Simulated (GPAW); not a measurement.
# SrSbPt (P-6m2) in GPAW: convergence with k mesh

Aim: find how far k mesh must go before the results for SrSbPt settle, at r2SCAN. This setting moves, with any that are tied to it; all else stays.

All numbers are computed with GPAW 26.7.0; they aren't measurements. Logs are shortened: lines on timing, memory, paths and dates and some standing lists are left out, and cuts for length are marked. The log counts tension as positive stress, the text compression.

### 1 The crystal as given

It takes space group P-6m2 (No. 187, hexagonal). Conventional cell: a = 4.507 Å, b = 4.507 Å, c = 4.640 Å, α = 90.00°, β = 90.00°, γ = 120.00°. Pt (site symmetry -6m2) is surrounded by 3 Sb at 2.60 Å. Sb (site symmetry -6m2) is surrounded by 3 Pt at 2.60 Å. Sr (site symmetry -6m2) is surrounded by 6 Pt at 3.49 Å and 6 Sb at 3.49 Å.

The cell comes from a database or a generator and needn't be the stable form of this composition.

### 2 With k mesh 2 × 2 × 2

run.py reads:

```python
from ase import Atoms
from ase.dft.bandgap import bandgap
from ase.io import write
from ase.units import GPa
from gpaw import GPAW, PW

atoms = Atoms(['Pt', 'Sb', 'Sr'],
              cell=[[4.5071737147, 0.0, 0.0],
                    [-2.2535868574, 3.9033269362, 0.0],
                    [0.0, 0.0, 4.63998053]],
              scaled_positions=[[0.3333333333, 0.6666666667, 0.5],
                                [0.6666666667, 0.3333333333, 0.5],
                                [0.0, 0.0, 0.0]],
              pbc=True)

calc = GPAW(mode=PW(600),
            xc='MGGA_X_R2SCAN+MGGA_C_R2SCAN',
            kpts={'size': (2, 2, 2), 'gamma': True},
            occupations={'name': 'fermi-dirac', 'width': 0.05},
            nbands=35,
            convergence={'density': 1e-05, 'energy': 1e-05},
            maxiter=100,
            txt='gpaw.txt')
atoms.calc = calc
energy = atoms.get_potential_energy()
forces = atoms.get_forces()
stress = atoms.get_stress()
calc.write('gs.gpw')
write('result.traj', atoms)
print(f'Energy: {energy:.6f} eV')
print('Forces (eV/A):')
print(forces.round(4))
print('Stress (GPa):', (stress / GPa).round(3))
print('Fermi level:', round(calc.get_fermi_level(), 4), 'eV')
print(f'Gap: {bandgap(calc)[0]:.4f} eV, direct: {bandgap(calc, direct=True)[0]:.4f} eV')
```

Potentials or basis: GPAW PAW data sets (gpaw-data 1.2.1), pw.

The run is started by

```bash
$ OMP_NUM_THREADS=1 python run.py
```

Run time: 37 s. Hardware: 1 thread of Arm Neoverse V1, shared host; peak memory 0.42 GiB.

Results:

```
Free energy            : -57.0356 eV
Pressure               : -1.1 GPa
Band gap on the k mesh : none (metal or under the smearing width)
```

### 3 With k mesh 3 × 3 × 3

run.py, as its differences from that of step 2:

```diff
@@ -17,3 +17,3 @@
             xc='MGGA_X_R2SCAN+MGGA_C_R2SCAN',
-            kpts={'size': (2, 2, 2), 'gamma': True},
+            kpts={'size': (3, 3, 3), 'gamma': True},
             occupations={'name': 'fermi-dirac', 'width': 0.05},
```

Potentials or basis: GPAW PAW data sets (gpaw-data 1.2.1), pw.

The run is started by

```bash
$ OMP_NUM_THREADS=1 python run.py
```

It took 50 s on 1 thread of Arm Neoverse V1, shared host; peak memory 0.42 GiB.

What came out:

| Property | Result |
| --- | --- |
| Free energy | -57.2006 eV |
| Pressure | -0.4 GPa |
| Band gap on the k mesh | none (metal or under the smearing width) |

### 4 With k mesh 4 × 4 × 3

run.py, as its differences from that of step 3:

```diff
@@ -17,3 +17,3 @@
             xc='MGGA_X_R2SCAN+MGGA_C_R2SCAN',
-            kpts={'size': (3, 3, 3), 'gamma': True},
+            kpts={'size': (4, 4, 3), 'gamma': True},
             occupations={'name': 'fermi-dirac', 'width': 0.05},
```

The run is started by

```bash
$ OMP_NUM_THREADS=1 python run.py
```

It took 68 s on 1 thread of Arm Neoverse V1, shared host; peak memory 0.43 GiB.

It converged, with:

```
Free energy            : -57.2360 eV
Pressure               : 0.1 GPa
Band gap on the k mesh : none (metal or under the smearing width)
```

### 5 With k mesh 4 × 4 × 4

run.py, as its differences from that of step 4:

```diff
@@ -17,3 +17,3 @@
             xc='MGGA_X_R2SCAN+MGGA_C_R2SCAN',
-            kpts={'size': (4, 4, 3), 'gamma': True},
+            kpts={'size': (4, 4, 4), 'gamma': True},
             occupations={'name': 'fermi-dirac', 'width': 0.05},
```

The run is started by

```bash
$ OMP_NUM_THREADS=1 python run.py
```

Wall time 98 s (1 thread of Arm Neoverse V1, shared host); peak memory 0.44 GiB.

Results (log left out):

```
Free energy            : -57.2401 eV
Pressure               : 0.1 GPa
Band gap on the k mesh : none (metal or under the smearing width)
```

### 6 With k mesh 5 × 5 × 5

run.py, as its differences from that of step 5:

```diff
@@ -17,3 +17,3 @@
             xc='MGGA_X_R2SCAN+MGGA_C_R2SCAN',
-            kpts={'size': (4, 4, 4), 'gamma': True},
+            kpts={'size': (5, 5, 5), 'gamma': True},
             occupations={'name': 'fermi-dirac', 'width': 0.05},
```

Potentials or basis: GPAW PAW data sets (gpaw-data 1.2.1), pw.

The run is started by

```bash
$ OMP_NUM_THREADS=1 python run.py
```

Wall time 2 min (1 thread of Arm Neoverse V1, shared host); peak memory 0.44 GiB.

The run converged. Its results:

```yaml
Free_energy: -57.2766 eV
Pressure: 0.2 GPa
Band_gap_on_the_k_mesh: none (metal or under the smearing width)
```

### 7 With k mesh 6 × 6 × 5

run.py, as its differences from that of step 6:

```diff
@@ -17,3 +17,3 @@
             xc='MGGA_X_R2SCAN+MGGA_C_R2SCAN',
-            kpts={'size': (5, 5, 5), 'gamma': True},
+            kpts={'size': (6, 6, 5), 'gamma': True},
             occupations={'name': 'fermi-dirac', 'width': 0.05},
```

Potentials or basis: GPAW PAW data sets (gpaw-data 1.2.1), pw.

The run is started by

```bash
$ OMP_NUM_THREADS=1 python run.py
```

gpaw.txt:

```text
__  _  _
 | _ |_)|_||  |
 |__||  | ||/\| - 26.7.0

Input parameters:
  mode=PW(ecut=600.0),
  convergence={'density': 1e-05, 'energy': 1e-05},
  kpts=MonkhorstPack(size=(6, 6, 5), gamma=True),
  maxiter=100,
  nbands=35,
  occupations=Occupations(name='fermi-dirac', width=0.05),
  xc=XC(name='MGGA_X_R2SCAN+MGGA_C_R2SCAN')

Diagonalizing LCAO Hamiltonian
Converting LCAO to pw mode

         Pt
             Sb

       Sr

Atoms  # Å, Bohr magnetons
|   | symbol |         x |        y |        z |    initial magnetic moments |
|---|--------|-----------|----------|----------|-----------------------------|
| 0 |     Pt | -0.000000 | 2.602218 | 2.319990 | ( 0.0000,  0.0000,  0.0000) |
| 1 |     Sb |  2.253587 | 1.301109 | 2.319990 | ( 0.0000,  0.0000,  0.0000) |
| 2 |     Sr |  0.000000 | 0.000000 | 0.000000 | ( 0.0000,  0.0000,  0.0000) |

Unit cell  # Å
| periodic |         x |        y |        z |  lengths |     angles |
|----------|-----------|----------|----------|----------|------------|
|      yes |  4.507174 | 0.000000 | 0.000000 | 4.507174 |  90.000000 |
|      yes | -2.253587 | 3.903327 | 0.000000 | 4.507174 |  90.000000 |
|      yes |  0.000000 | 0.000000 | 4.639981 | 4.639981 | 120.000000 |

Number of symmetries: 12
Symmetry operations  # r_c * U_cc + t_c -> r_c
|    | kind |            matrix            |
|----|------|------------------------------|
|  0 |  σ   |  1, 1, 0,  0,-1, 0,  0, 0, 1 |
|  1 |  C2  |  1, 1, 0,  0,-1, 0,  0, 0,-1 |
|  2 |  E   |  1, 0, 0,  0, 1, 0,  0, 0, 1 |
|  3 |  σ   |  1, 0, 0,  0, 1, 0,  0, 0,-1 |
|  4 |  C3  |  0, 1, 0, -1,-1, 0,  0, 0, 1 |
|  5 |  S3  |  0, 1, 0, -1,-1, 0,  0, 0,-1 |
|  6 |  σ   |  0,-1, 0, -1, 0, 0,  0, 0, 1 |
|  7 |  C2  |  0,-1, 0, -1, 0, 0,  0, 0,-1 |
|  8 |  σ   | -1, 0, 0,  1, 1, 0,  0, 0, 1 |
|  9 |  C2  | -1, 0, 0,  1, 1, 0,  0, 0,-1 |
| 10 |  C3  | -1,-1, 0,  1, 0, 0,  0, 0, 1 |
| 11 |  S3  | -1,-1, 0,  1, 0, 0,  0, 0,-1 |

BZ-sampling:
  Number of BZ points: 180
  Number of IBZ points: 21

  Monkhorst-Pack size: [6, 6, 5]
  Monkhorst-Pack shift: [0.08333333333333333, 0.08333333333333333, 0.0]

K-points  # in reciprocal-cell coordinates
|     |                                coordinates |     weight |
|-----|--------------------------------------------|------------|
|   0 | (  0.00000000,   0.00000000,   0.00000000) | 0.00555556 |
|   1 | (  0.00000000,   0.00000000,   0.20000000) | 0.01111111 |
|   2 | (  0.00000000,   0.00000000,   0.40000000) | 0.01111111 |
|   3 | (  0.16666667,   0.00000000,   0.00000000) | 0.03333333 |
|   4 | (  0.16666667,   0.00000000,   0.20000000) | 0.06666667 |
|   5 | (  0.16666667,   0.00000000,   0.40000000) | 0.06666667 |
|   6 | (  0.33333333,  -0.16666667,   0.00000000) | 0.03333333 |
|   7 | (  0.33333333,  -0.16666667,   0.20000000) | 0.06666667 |
|   8 | (  0.33333333,  -0.16666667,   0.40000000) | 0.06666667 |
|   9 | (  0.33333333,   0.00000000,   0.00000000) | 0.03333333 |
| ... |                                            |            |
|  20 | (  0.50000000,   0.50000000,   0.40000000) | 0.03333333 |

Plane wave coefficients: 2748
Cutoff: 600.0 eV

Spin-components: 1 (collinear spins)
Bands:           35
Projectors:      17
Spin-degeneracy: 2
Datatype:        complex128

Parallelization:
  kpt:    1
  domain: 1
  band:   1

Density:
  Valence electrons: 41.0
  Components: 1
  Grid points: [27 27 27]
  Charge: 0.0  # |e|

Potential:
  Grid points: [27 27 27]

species:
  Pt:
    name:    Platinum
    Z:       78.0
    valence: 16
    core:    62
    charge:  0.0  # [|e|]
    compensation charges:
      type: gauss
      rc: 0.41  # [Å]
      lmax: 2
    cutoffs:
      filter: 2.26  # [Å]
      core: 2.26  # [Å]
    projectors
    | kind |    occ | energy [eV] | rcut [Å] |
    |------|--------|-------------|----------|
    |   6s |  1.000 |      -5.628 |    1.307 |
    |   5p |  6.000 |     -56.051 |    1.371 |
    |   6p |  0.000 |      -0.845 |    1.371 |
    |   5d |  9.000 |      -6.153 |    1.307 |
    |    s |        |      21.583 |    1.307 |
    |    d |        |      21.058 |    1.307 |

    Using partial waves for Pt as LCAO basis

  Sb:
    name:    Antimony
    Z:       51.0
    valence: 15
    core:    36
    charge:  0.0  # [|e|]
    compensation charges:
      type: gauss
      rc: 0.36  # [Å]
      lmax: 2
    cutoffs:
      filter: 2.23  # [Å]
      core: 2.23  # [Å]
    projectors
    | kind |    occ | energy [eV] | rcut [Å] |
    |------|--------|-------------|----------|
    |   5s |  2.000 |     -12.815 |    1.154 |
    |   5p |  3.000 |      -4.830 |    1.233 |
    |   4d | 10.000 |     -33.514 |    1.196 |
    |    s |        |      14.396 |    1.154 |
    |    p |        |      22.381 |    1.233 |
    |    d |        |      -6.303 |    1.196 |

    Using partial waves for Sb as LCAO basis

  Sr:
    name:    Strontium
    Z:       38.0
    valence: 10
    core:    28
    charge:  0.0  # [|e|]
    compensation charges:
      type: gauss
      rc: 0.40  # [Å]
      lmax: 2
    cutoffs:
      filter: 2.39  # [Å]
      core: 1.85  # [Å]
    projectors
    | kind |    occ | energy [eV] | rcut [Å] |
    |------|--------|-------------|----------|
    |   4s |  2.000 |     -40.883 |    1.291 |
    |   5s |  2.000 |      -3.525 |    1.291 |
    |   4p |  6.000 |     -22.826 |    1.291 |
    |    p |        |       4.386 |    1.291 |
    |    d |        |       0.000 |    1.254 |

    Using partial waves for Sr as LCAO basis

Reference energy: -763153.691023  # eV

eigensolver:
  PPCG
  Converge bands: occupied
  niter=2

density mixing:
  MSR1-Mixer
  Pratt-step length: 0.05
  Maximum mixing coefficient: 0.75
  Old densities: 10
  SVD Regularization: 0.005
  Good broyden scale: 1.0
  Trust region scale: 1.0
  Backstep threshold: 4.0
  History deletion threshold: 6.0
  Fourier metric: weight=20.0, sigma=0.015

occupation numbers:
  Fermi-Dirac:
    width: 0.0500  # eV

poisson solver:
  ecut: 4800.0  # eV

xc functional:
  name: MGGA_X_R2SCAN+MGGA_C_R2SCAN with 2 nearest neighbor stencil

convergence criteria:
- Maximum integral of absolute [dens]ity change: 1e-05 electrons / valence electron
- Maximum [total energy] change in last 3 cyles: 1e-05 eV / valence electron
- Maximum integral of absolute [eigenst]ate change: 4e-08 eV^2 / valence electron
maximum number of iterations: 100

SCF iterations
|iter     | |      energy | eigst |  dens |
|---------|-|-------------|-------|-------|
|iter:   1| |  -64.965827 | +0.54 |       |
|iter:   2| |  -57.198526 | -1.00 | -1.38 |
|iter:   3| |  -57.171441 | -2.47 | -1.44 |
|iter:   4| |  -57.154775 | -2.61 | -1.57 |
|iter:   5| |  -57.163179 | -2.85 | -1.85 |
|iter:   6| |  -57.166118 | -3.38 | -2.24 |
|iter:   7| |  -57.166684 | -4.27 | -2.69 |
|iter:   8| |  -57.166748 | -5.17 | -3.10 |
|iter:   9| |  -57.166752c| -6.32 | -3.54 |
|iter:  10| |  -57.166751c| -6.99 | -3.85 |
|iter:  11| |  -57.166751c| -7.27 | -4.16 |
|iter:  12| |  -57.166751c| -8.08c| -4.78 |
|iter:  13| |  -57.166751c| -8.74c| -5.47c|

Converged in 13 steps
Energy contributions relative to reference atoms: (reference = -763153.691023)

Energy contributions:
  Kinetic:           4.004368
  Coulomb:          -2.746349
  Zero:             -0.857101
  External:          0.000000
  Xc:              -57.553907
  Entropy:          -0.027524
  Spinorbit:         0.000000
  ----------------------------
  Free energy:     -57.180513
  Extrapolated:    -57.166751

dipole moment: (-8.096303, -15.764729, -18.222373)  # |e|*Ang

Fermi level: 6.641
Eigenvalues  # (at kpt = [0.000, 0.000, 0.000])
| band index |      eig [eV] | occ [0-2] |
|------------|---------------|-----------|
|          0 |       -46.938 |     2.000 |
|        ... |               |           |
|         11 |       -11.176 |     2.000 |
|         12 |        -4.063 |     2.000 |
|         13 |         2.164 |     2.000 |
|         14 |         2.164 |     2.000 |
|         15 |         3.678 |     2.000 |
|         16 |         4.154 |     2.000 |
[... 8 lines left out ...]
|         25 |        12.524 |     0.000 |
|         26 |        12.524 |     0.000 |
|        ... |               |           |
|         34 |        20.875 |     0.000 |

No gap
No difference between direct/indirect transitions

Forces  # eV/Ang
|        x |       y |       z |
|----------|---------|---------|
| -0.00000 | 0.00000 | 0.00000 |  # Pt   0
|  0.00000 | 0.00000 | 0.00000 |  # Sb   1
| -0.00000 | 0.00000 | 0.00000 |  # Sr   2

Stress tensor  # eV/Ang^3
|         x |         y |        z |
|-----------|-----------|----------|
| -0.004891 | -0.000000 | 0.000000 |
| -0.000000 | -0.004891 | 0.000000 |
|  0.000000 |  0.000000 | 0.006403 |

# Writing to gs.gpw (mode='')
```

Run time: 2.7 min. Hardware: 1 thread of Arm Neoverse V1, shared host; peak memory 0.45 GiB.

Results:

```yaml
Free_energy: -57.1805 eV
Pressure: 0.2 GPa
Band_gap_on_the_k_mesh: none (metal or under the smearing width)
```

### 8 Result

```
   k mesh  energy less the tightest run, at zero smearing (meV/atom)  pressure (GPa)  SCF cycles  CPU time (s)  peak memory (GiB)
2 × 2 × 2                                                      44.42           -1.13          13            37               0.42
3 × 3 × 3                                                      -6.38           -0.40          13            50               0.42
4 × 4 × 3                                                     -18.32            0.13          13            68               0.43
4 × 4 × 4                                                     -20.46            0.14          13            98               0.44
5 × 5 × 5                                                     -35.08            0.19          13           120               0.44
6 × 6 × 5                                                       0.00            0.18          13           160               0.45
```

Against the tightest run, the pressure stays within 0.1 GPa from 4 × 4 × 3 on. Not settled before the last step: the energy (to 1 meV/atom). Meshes of other sizes hit other points, so gaps and Fermi surfaces needn't settle smoothly. The tightest run that finished is the yardstick and may itself not be fully converged.

Caveats: the PAW data sets were made with another functional, which shifts forces and pressure a little.
